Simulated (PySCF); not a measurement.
**NaCd⁺: the SCF solver's settings**

The same problem is solved with other solver options, one edit a run.

Computed with PySCF 2.14.0. Level: each script names its method and basis.

5 further runs of the same task are left out: 5 that didn't finish.

## (1) The system as given

NaCd⁺: 2 atoms, charge 1, spin multiplicity 1.

No contacts short enough for the rule that draws bonds.

## (2) The base run

Input file input.py:

```python
from pyscf import gto, dft

mol = gto.M(
    atom='Na 0 0 0; Cd 0 0 3.229',
    basis='sbkjc',
    ecp={'Na': 'sbkjc', 'Cd': 'sbkjc'},
    charge=1,
    spin=0,
    symmetry=True,
    verbose=4,
)
mf = dft.RKS(mol, xc='b3lyp5')
mf.kernel()
mf.dip_moment()
print('orbital energies (hartree):', mf.mo_energy[..., max(0, mol.nelec[1]-3):mol.nelec[0]+3].round(4))
```

Launch:

```bash
> OMP_NUM_THREADS=1 python input.py
```

Its log is not repeated here.

It gives: E(SCF) = -166.872711 Eh, 10 cycles.

The bond length is a typed value, not an optimised one. The dipole of an ion depends on the origin.

## (3) Initial guess mod_huckel

Edit 1 changes initial guess: minao → mod_huckel.

Edit input.py of step 2 so:

```diff
@@ -12,2 +12,3 @@
 mf = dft.RKS(mol, xc='b3lyp5')
+mf.init_guess = 'mod_huckel'
 mf.kernel()
```

Launch:

```bash
> OMP_NUM_THREADS=1 python input.py
```

The program printed:

```text
PySCF version 2.14.0

[INPUT] verbose = 4
[INPUT] num. atoms = 2
[INPUT] num. electrons = 20
[INPUT] charge = 1
[INPUT] spin (= nelec alpha-beta = 2S) = 0
[INPUT] symmetry True subgroup None
[INPUT] Mole.unit = angstrom
[INPUT] Symbol           X                Y                Z      unit          X                Y                Z       unit  Magmom
[INPUT]  1 Na     0.000000000000   0.000000000000   0.000000000000 AA    0.000000000000   0.000000000000   0.000000000000 Bohr   0.0
[INPUT]  2 Cd     0.000000000000   0.000000000000   3.229000000000 AA    0.000000000000   0.000000000000   6.101925656221 Bohr   0.0

nuclear repulsion = 3.27765383041189
point group symmetry = Coov
symmetry origin: [0.        0.        4.9642785]
symmetry axis x: [1. 0. 0.]
symmetry axis y: [0. 1. 0.]
symmetry axis z: [0. 0. 1.]
num. orbitals of irrep A1 = 15
num. orbitals of irrep E1x = 9
num. orbitals of irrep E1y = 9
num. orbitals of irrep E2x = 3
num. orbitals of irrep E2y = 3
number of shells = 15
number of NR pGTOs = 73
number of NR cGTOs = 39
basis = sbkjc
ecp = {'Na': 'sbkjc', 'Cd': 'sbkjc'}

******** <class 'pyscf.dft.rks_symm.SymAdaptedRKS'> ********
method = SymAdaptedRKS
initial guess = mod_huckel
damping factor = 0
level_shift factor = 0
DIIS = <class 'pyscf.scf.diis.CDIIS'>
diis_start_cycle = 1
diis_space = 8
diis_damp = 0
SCF conv_tol = 1e-09
SCF conv_tol_grad = None
SCF max_cycles = 50
direct_scf = True
direct_scf_tol = 1e-13
XC library pyscf.dft.libxc version 7.0.0
    S. Lehtola, C. Steigemann, M. J.T. Oliveira, and M. A.L. Marques.,  SoftwareX 7, 1–5 (2018)
XC functionals = b3lyp5
    P. A. M. Dirac.,  Math. Proc. Cambridge Philos. Soc. 26, 376 (1930)
    F. Bloch.,  Z. Phys. 57, 545 (1929)
    A. D. Becke.,  Phys. Rev. A 38, 3098 (1988)
    C. Lee, W. Yang, and R. G. Parr.,  Phys. Rev. B 37, 785 (1988)
    B. Miehlich, A. Savin, H. Stoll, and H. Preuss.,  Chem. Phys. Lett. 157, 200 (1989)
    S. H. Vosko, L. Wilk, and M. Nusair.,  Can. J. Phys. 58, 1200 (1980)
radial grids:
    Treutler-Ahlrichs [JCP 102, 346 (1995); DOI:10.1063/1.469408] (M4) radial grids

becke partition: Becke, JCP 88, 2547 (1988); DOI:10.1063/1.454033
pruning grids: <function nwchem_prune>
grids dens level: 3
symmetrized grids: True
atomic radii adjust function: <function treutler_atomic_radii_adjust>
small_rho_cutoff = 0
Freeze 0 electrons in irreps []
    20 free electrons in irreps A1 E1x E1y E2x E2y
Set gradient conv threshold to 3.16228e-05
Initial guess from on-the-fly Huckel, doi:10.1021/acs.jctc.8b01089,
employing the updated GWH rule from doi:10.1021/ja00480a005.
Spherically averaged atomic HF for {'Na', 'Cd'}

******** 1 electron system ********
Atomic HF for atom  Na  converged. SCF energy = -0.181597911815391

******** <class 'pyscf.scf.atom_hf.AtomSphAverageRHF'> ********
method = AtomSphAverageRHF
initial guess = minao
damping factor = 0
level_shift factor = 0
DIIS = <class 'pyscf.scf.diis.CDIIS'>
diis_start_cycle = 1
diis_space = 8
diis_damp = 0
SCF conv_tol = 1e-09
SCF conv_tol_grad = None
SCF max_cycles = 50
direct_scf = True
direct_scf_tol = 1e-13
atom = Cd
Set gradient conv threshold to 3.16228e-05
Initial guess from minao.
init E= -137.993780646731
cycle= 1 E= -152.657144968059  delta_E= -14.7  |g|=    0  |ddm|=  7.8
cycle= 2 E= -162.068336536981  delta_E= -9.41  |g|=    0  |ddm|= 7.97
cycle= 3 E= -165.913646908406  delta_E= -3.85  |g|=    0  |ddm|= 4.14
cycle= 4 E= -166.010408068781  delta_E= -0.0968  |g|=    0  |ddm|= 1.24
cycle= 5 E= -166.012740634482  delta_E= -0.00233  |g|=    0  |ddm|= 0.304
cycle= 6 E= -166.012879844953  delta_E= -0.000139  |g|=    0  |ddm|= 0.0676
cycle= 7 E= -166.012880134487  delta_E= -2.9e-07  |g|=    0  |ddm|= 0.00213
cycle= 8 E= -166.012880142664  delta_E= -8.18e-09  |g|=    0  |ddm|= 0.00014
cycle= 9 E= -166.012880142688  delta_E= -2.42e-11  |g|=    0  |ddm|= 6.53e-06
Extra cycle  E= -166.012880142688  delta_E=    0  |g|=    0  |ddm|= 9.8e-08
Atomic HF for atom  Cd  converged. SCF energy = -166.012880142688

HOMO (A1) = -0.292080141346239  LUMO (A1) = -0.079055858327208  gap/eV = 5.79669
tot grids = 40496
init E= -166.833927726863
HOMO (A1) = -0.433332138625928  LUMO (A1) = -0.248952204034889  gap/eV = 5.01723
cycle= 1 E= -166.871460603432  delta_E= -0.0375  |g|= 0.0541  |ddm|= 0.931
HOMO (A1) = -0.391579219849728  LUMO (A1) = -0.220620419593111  gap/eV = 4.65203
cycle= 2 E= -166.872244973572  delta_E= -0.000784  |g|= 0.0326  |ddm|= 0.154
HOMO (A1) = -0.396159166191427  LUMO (A1) = -0.222688938417039  gap/eV = 4.72037
cycle= 3 E= -166.872693216702  delta_E= -0.000448  |g|= 0.00981  |ddm|= 0.0613
HOMO (A1) = -0.396438725208867  LUMO (A1) = -0.222606842022997  gap/eV = 4.73021
cycle= 4 E= -166.872710629696  delta_E= -1.74e-05  |g|= 0.00179  |ddm|= 0.00758
HOMO (A1) = -0.396520589695967  LUMO (A1) = -0.222554982167285  gap/eV = 4.73385
cycle= 5 E= -166.872711438466  delta_E= -8.09e-07  |g|= 0.000302  |ddm|= 0.00259
HOMO (A1) = -0.396447310731718  LUMO (A1) = -0.222470780249638  gap/eV = 4.73414
cycle= 6 E= -166.872711463847  delta_E= -2.54e-08  |g|= 9.54e-06  |ddm|= 0.000505
HOMO (A1) = -0.396446146733908  LUMO (A1) = -0.222469462761188  gap/eV = 4.73415
cycle= 7 E= -166.872711463938  delta_E= -9.13e-11  |g|= 3.1e-06  |ddm|= 3.24e-05
HOMO (A1) = -0.396446039477685  LUMO (A1) = -0.222469362746382  gap/eV = 4.73415
Extra cycle  E= -166.872711463939  delta_E= -1.08e-12  |g|= 2.59e-06  |ddm|= 3.64e-06
converged SCF energy = -166.872711463939

WARN: System has nonzero charge 1; the dipole moment is origin-dependent.
Location of origin: [0. 0. 0.]

Dipole moment(X, Y, Z, Debye):  0.00000,  0.00000,  3.15631
orbital energies (hartree): [-0.6577 -0.6577 -0.3964 -0.2225 -0.1798 -0.1798]
```

Wall time 1.2 s (1 thread of Intel Xeon 6975P-C, shared host).

This run: E(SCF) = -166.872711 Eh (no change), 7 cycles.

## (4) Damping 0.95

Edit 2 changes damping: none → 0.95.

Edit input.py of step 2 so:

```diff
@@ -12,2 +12,4 @@
 mf = dft.RKS(mol, xc='b3lyp5')
+mf.damp = 0.95
+mf.diis_start_cycle = 8
 mf.kernel()
```

Launch:

```bash
> OMP_NUM_THREADS=1 python input.py
```

The program printed, cut to the lines that bear on the results:

```text
[lines on the frontier levels of each cycle are left out]
[... 33 set-up lines left out, the same as in an earlier log ...]
damping factor = 0.95
[... 2 set-up lines left out, the same as in an earlier log ...]
diis_start_cycle = 8
[... 29 set-up lines left out, the same as in an earlier log ...]
tot grids = 40496
init E= -138.571910677294

WARN: A1 HOMO 0.0508478012126534 > system LUMO 0.0513766485516864

WARN: E1x LUMO 0.0513766485516864 < system HOMO 0.0508478012126534

WARN: E1y LUMO 0.0513766485516864 < system HOMO 0.0508478012126534

cycle= 1 E= -124.900315137118  delta_E= 13.7  |g|= 10.7  |ddm|= 11.8
cycle= 2 E= -131.546010768973  delta_E= -6.65  |g|= 9.36  |ddm|= 9.86

WARN: E1x HOMO -0.00826595036066591 > system LUMO -0.00826595036066591

WARN: E1y LUMO -0.00826595036066591 < system HOMO -0.00826595036066591

cycle= 3 E= -137.411861860799  delta_E= -5.87  |g|= 8.52  |ddm|= 8.27
cycle= 4 E= -151.768926755597  delta_E= -14.4  |g|= 8.05  |ddm|= 4.26
cycle= 5 E= -163.056374694  delta_E= -11.3  |g|= 5.81  |ddm|= 3.23
cycle= 6 E= -164.153049030444  delta_E= -1.1  |g|= 4.99  |ddm|= 0.437
cycle= 7 E= -164.890454886838  delta_E= -0.737  |g|= 4.31  |ddm|= 0.325
cycle= 8 E= -165.133987347913  delta_E= -0.244  |g|= 3.78  |ddm|= 4.07

WARN: E1x HOMO -0.073186542551654 > system LUMO -0.073186542551654

WARN: E1y LUMO -0.073186542551654 < system HOMO -0.073186542551654

cycle= 9 E= -137.049185288862  delta_E= 28.1  |g|= 7.13  |ddm|= 7.16
cycle= 10 E= -166.269959273718  delta_E= -29.2  |g|=  1.8  |ddm|=  7.3
cycle= 11 E= -166.826712910238  delta_E= -0.557  |g|= 0.438  |ddm|= 3.67
cycle= 12 E= -166.868279919869  delta_E= -0.0416  |g|= 0.0829  |ddm|= 0.573
cycle= 13 E= -166.872587059846  delta_E= -0.00431  |g|= 0.0155  |ddm|=  0.2
cycle= 14 E= -166.87271081325  delta_E= -0.000124  |g|= 0.00214  |ddm|= 0.0249
cycle= 15 E= -166.872711462655  delta_E= -6.49e-07  |g|= 5.91e-05  |ddm|= 0.00154
cycle= 16 E= -166.8727114639  delta_E= -1.25e-09  |g|= 1.68e-05  |ddm|= 0.000122
cycle= 17 E= -166.872711463939  delta_E= -3.93e-11  |g|= 2.36e-06  |ddm|= 1.71e-05
Extra cycle  E= -166.872711463938  delta_E= 4.26e-13  |g|= 2.97e-06  |ddm|= 2.5e-06
converged SCF energy = -166.872711463938

WARN: System has nonzero charge 1; the dipole moment is origin-dependent.
Location of origin: [0. 0. 0.]

Dipole moment(X, Y, Z, Debye):  0.00000,  0.00000,  3.15630
orbital energies (hartree): [-0.6577 -0.6577 -0.3964 -0.2225 -0.1798 -0.1798]
```

Wall time 1.8 s (1 thread of Intel Xeon 6975P-C, shared host).

Result: E(SCF) = -166.872711 Eh (no change), 17 cycles.

The script also starts DIIS later, which adds to the count of cycles.

## (5) Initial guess huckel

Edit 3 changes initial guess: minao → huckel.

Edit input.py of step 2 so:

```diff
@@ -12,2 +12,3 @@
 mf = dft.RKS(mol, xc='b3lyp5')
+mf.init_guess = 'huckel'
 mf.kernel()
```

Launch:

```bash
> OMP_NUM_THREADS=1 python input.py
```

The program printed, cut to the lines that bear on the results:

```text
[lines on the frontier levels of each cycle are left out]
[... 32 set-up lines left out, the same as in an earlier log ...]
initial guess = huckel
[... 32 set-up lines left out, the same as in an earlier log ...]
Initial guess from on-the-fly Huckel, doi:10.1021/acs.jctc.8b01089.
Spherically averaged atomic HF for {'Cd', 'Na'}
[... 21 set-up lines left out, the same as in an earlier log ...]
init E= -137.993780646731
cycle= 1 E= -152.657144968059  delta_E= -14.7  |g|=    0  |ddm|=  7.8
cycle= 2 E= -162.068336536981  delta_E= -9.41  |g|=    0  |ddm|= 7.97
cycle= 3 E= -165.913646908406  delta_E= -3.85  |g|=    0  |ddm|= 4.14
cycle= 4 E= -166.010408068781  delta_E= -0.0968  |g|=    0  |ddm|= 1.24
cycle= 5 E= -166.012740634482  delta_E= -0.00233  |g|=    0  |ddm|= 0.304
cycle= 6 E= -166.012879844953  delta_E= -0.000139  |g|=    0  |ddm|= 0.0676
cycle= 7 E= -166.012880134487  delta_E= -2.9e-07  |g|=    0  |ddm|= 0.00213
cycle= 8 E= -166.012880142664  delta_E= -8.18e-09  |g|=    0  |ddm|= 0.00014
cycle= 9 E= -166.012880142688  delta_E= -2.42e-11  |g|=    0  |ddm|= 6.53e-06
Extra cycle  E= -166.012880142688  delta_E=    0  |g|=    0  |ddm|= 9.8e-08
Atomic HF for atom  Cd  converged. SCF energy = -166.012880142688

tot grids = 40496
init E= -166.833832634109
cycle= 1 E= -166.871446478995  delta_E= -0.0376  |g|= 0.0537  |ddm|= 0.933
cycle= 2 E= -166.872215065997  delta_E= -0.000769  |g|= 0.0352  |ddm|= 0.155
cycle= 3 E= -166.872697358782  delta_E= -0.000482  |g|= 0.00977  |ddm|= 0.0605
cycle= 4 E= -166.872710320065  delta_E= -1.3e-05  |g|= 0.00205  |ddm|= 0.00565
cycle= 5 E= -166.872711440789  delta_E= -1.12e-06  |g|= 0.000277  |ddm|= 0.00298
cycle= 6 E= -166.872711463847  delta_E= -2.31e-08  |g|= 9.58e-06  |ddm|= 0.000495
cycle= 7 E= -166.872711463938  delta_E= -9.06e-11  |g|= 3.1e-06  |ddm|= 3.23e-05
Extra cycle  E= -166.872711463939  delta_E= -9.09e-13  |g|= 2.59e-06  |ddm|= 3.61e-06
converged SCF energy = -166.872711463939

WARN: System has nonzero charge 1; the dipole moment is origin-dependent.
Location of origin: [0. 0. 0.]

Dipole moment(X, Y, Z, Debye):  0.00000,  0.00000,  3.15631
orbital energies (hartree): [-0.6577 -0.6577 -0.3964 -0.2225 -0.1798 -0.1798]
```

Wall time 1.2 s (1 thread of Intel Xeon 6975P-C, shared host).

Outcome: E(SCF) = -166.872711 Eh (no change), 7 cycles.

## (6) Point-group symmetry off

Edit 4 changes point-group symmetry: on → off.

Edit input.py of step 2 so:

```diff
@@ -8,3 +8,2 @@
     spin=0,
-    symmetry=True,
     verbose=4,
```

Launch:

```bash
> OMP_NUM_THREADS=1 python input.py
```

The program printed, cut to the lines that bear on the results:

```text
[lines on the frontier levels of each cycle are left out]
[... 7 set-up lines left out, the same as in an earlier log ...]
[INPUT] symmetry False subgroup None
[... 12 set-up lines left out, the same as in an earlier log ...]
******** <class 'pyscf.dft.rks.RKS'> ********
method = RKS
[... 27 set-up lines left out, the same as in an earlier log ...]
symmetrized grids: False
[... 5 set-up lines left out, the same as in an earlier log ...]
init E= -138.571910677294

cycle= 1 E= -124.900315137118  delta_E= 13.7  |g|= 10.7  |ddm|= 11.8
cycle= 2 E= -157.233589581628  delta_E= -32.3  |g|= 7.91  |ddm|= 13.7
cycle= 3 E= -166.109999346663  delta_E= -8.88  |g|= 1.93  |ddm|= 6.62
cycle= 4 E= -166.840103250976  delta_E= -0.73  |g|= 0.418  |ddm|= 4.69
cycle= 5 E= -166.86377297321  delta_E= -0.0237  |g|= 0.154  |ddm|= 0.625
cycle= 6 E= -166.872507920035  delta_E= -0.00873  |g|= 0.0355  |ddm|= 0.235
cycle= 7 E= -166.87271105724  delta_E= -0.000203  |g|= 0.0014  |ddm|= 0.0318
cycle= 8 E= -166.872711447717  delta_E= -3.9e-07  |g|= 0.000345  |ddm|= 0.00182
cycle= 9 E= -166.872711463637  delta_E= -1.59e-08  |g|= 4.86e-05  |ddm|= 0.00029
cycle= 10 E= -166.872711463941  delta_E= -3.05e-10  |g|= 7.89e-07  |ddm|= 3.96e-05
Extra cycle  E= -166.872711463942  delta_E= -1.99e-13  |g|= 6e-07  |ddm|= 2.37e-06
converged SCF energy = -166.872711463942

WARN: System has nonzero charge 1; the dipole moment is origin-dependent.
Location of origin: [0. 0. 0.]

Dipole moment(X, Y, Z, Debye): -0.00000,  0.00000,  3.15630
orbital energies (hartree): [-0.6577 -0.6577 -0.3964 -0.2225 -0.1798 -0.1798]
```

Run time: 1.4 s. Hardware: 1 thread of Intel Xeon 6975P-C, shared host.

Outcome: E(SCF) = -166.872711 Eh (no change), 10 cycles.

## (7) Side by side

| run | E(SCF) (hartree) | from base (eV) | cycles | gap (eV) |
| --- | --- | --- | --- | --- |
| base | -166.872711 | 0 | 10 | 4.73 |
| initial guess mod_huckel | -166.872711 | 0.0000 | 7 | 4.73 |
| damping 0.95 | -166.872711 | 0.0000 | 17 | 4.73 |
| initial guess huckel | -166.872711 | 0.0000 | 7 | 4.73 |
| point-group symmetry off | -166.872711 | 0.0000 | 10 | 4.73 |

Wall time on 1 thread of Intel Xeon 6975P-C, shared host, start-up included: base 1.4 s; initial guess mod_huckel 1.2 s; damping 0.95 1.8 s; initial guess huckel 1.2 s; point-group symmetry off 1.4 s.

Distance from each run's final energy (log10 hartree) by cycle:

| run | cycle 1 | cycle 2 | cycle 3 | cycle 5 | cycle 8 | cycle 12 |
| --- | --- | --- | --- | --- | --- | --- |
| base | 1.6 | 1.0 | -0.1 | -2.0 | -7.8 | done |
| initial guess mod_huckel | -2.9 | -3.3 | -4.7 | -7.6 | done | done |
| damping 0.95 | 1.6 | 1.5 | 1.5 | 0.6 | 0.2 | -2.4 |
| initial guess huckel | -2.9 | -3.3 | -4.9 | -7.6 | done | done |
| point-group symmetry off | 1.6 | 1.0 | -0.1 | -2.0 | -7.8 | done |

**Reading.** The SCF energy stays the same, to the digits that matter, with initial guess mod_huckel or damping 0.95 or initial guess huckel or point-group symmetry off. The base needs 10 cycles and the run with damping 0.95 needs 17.
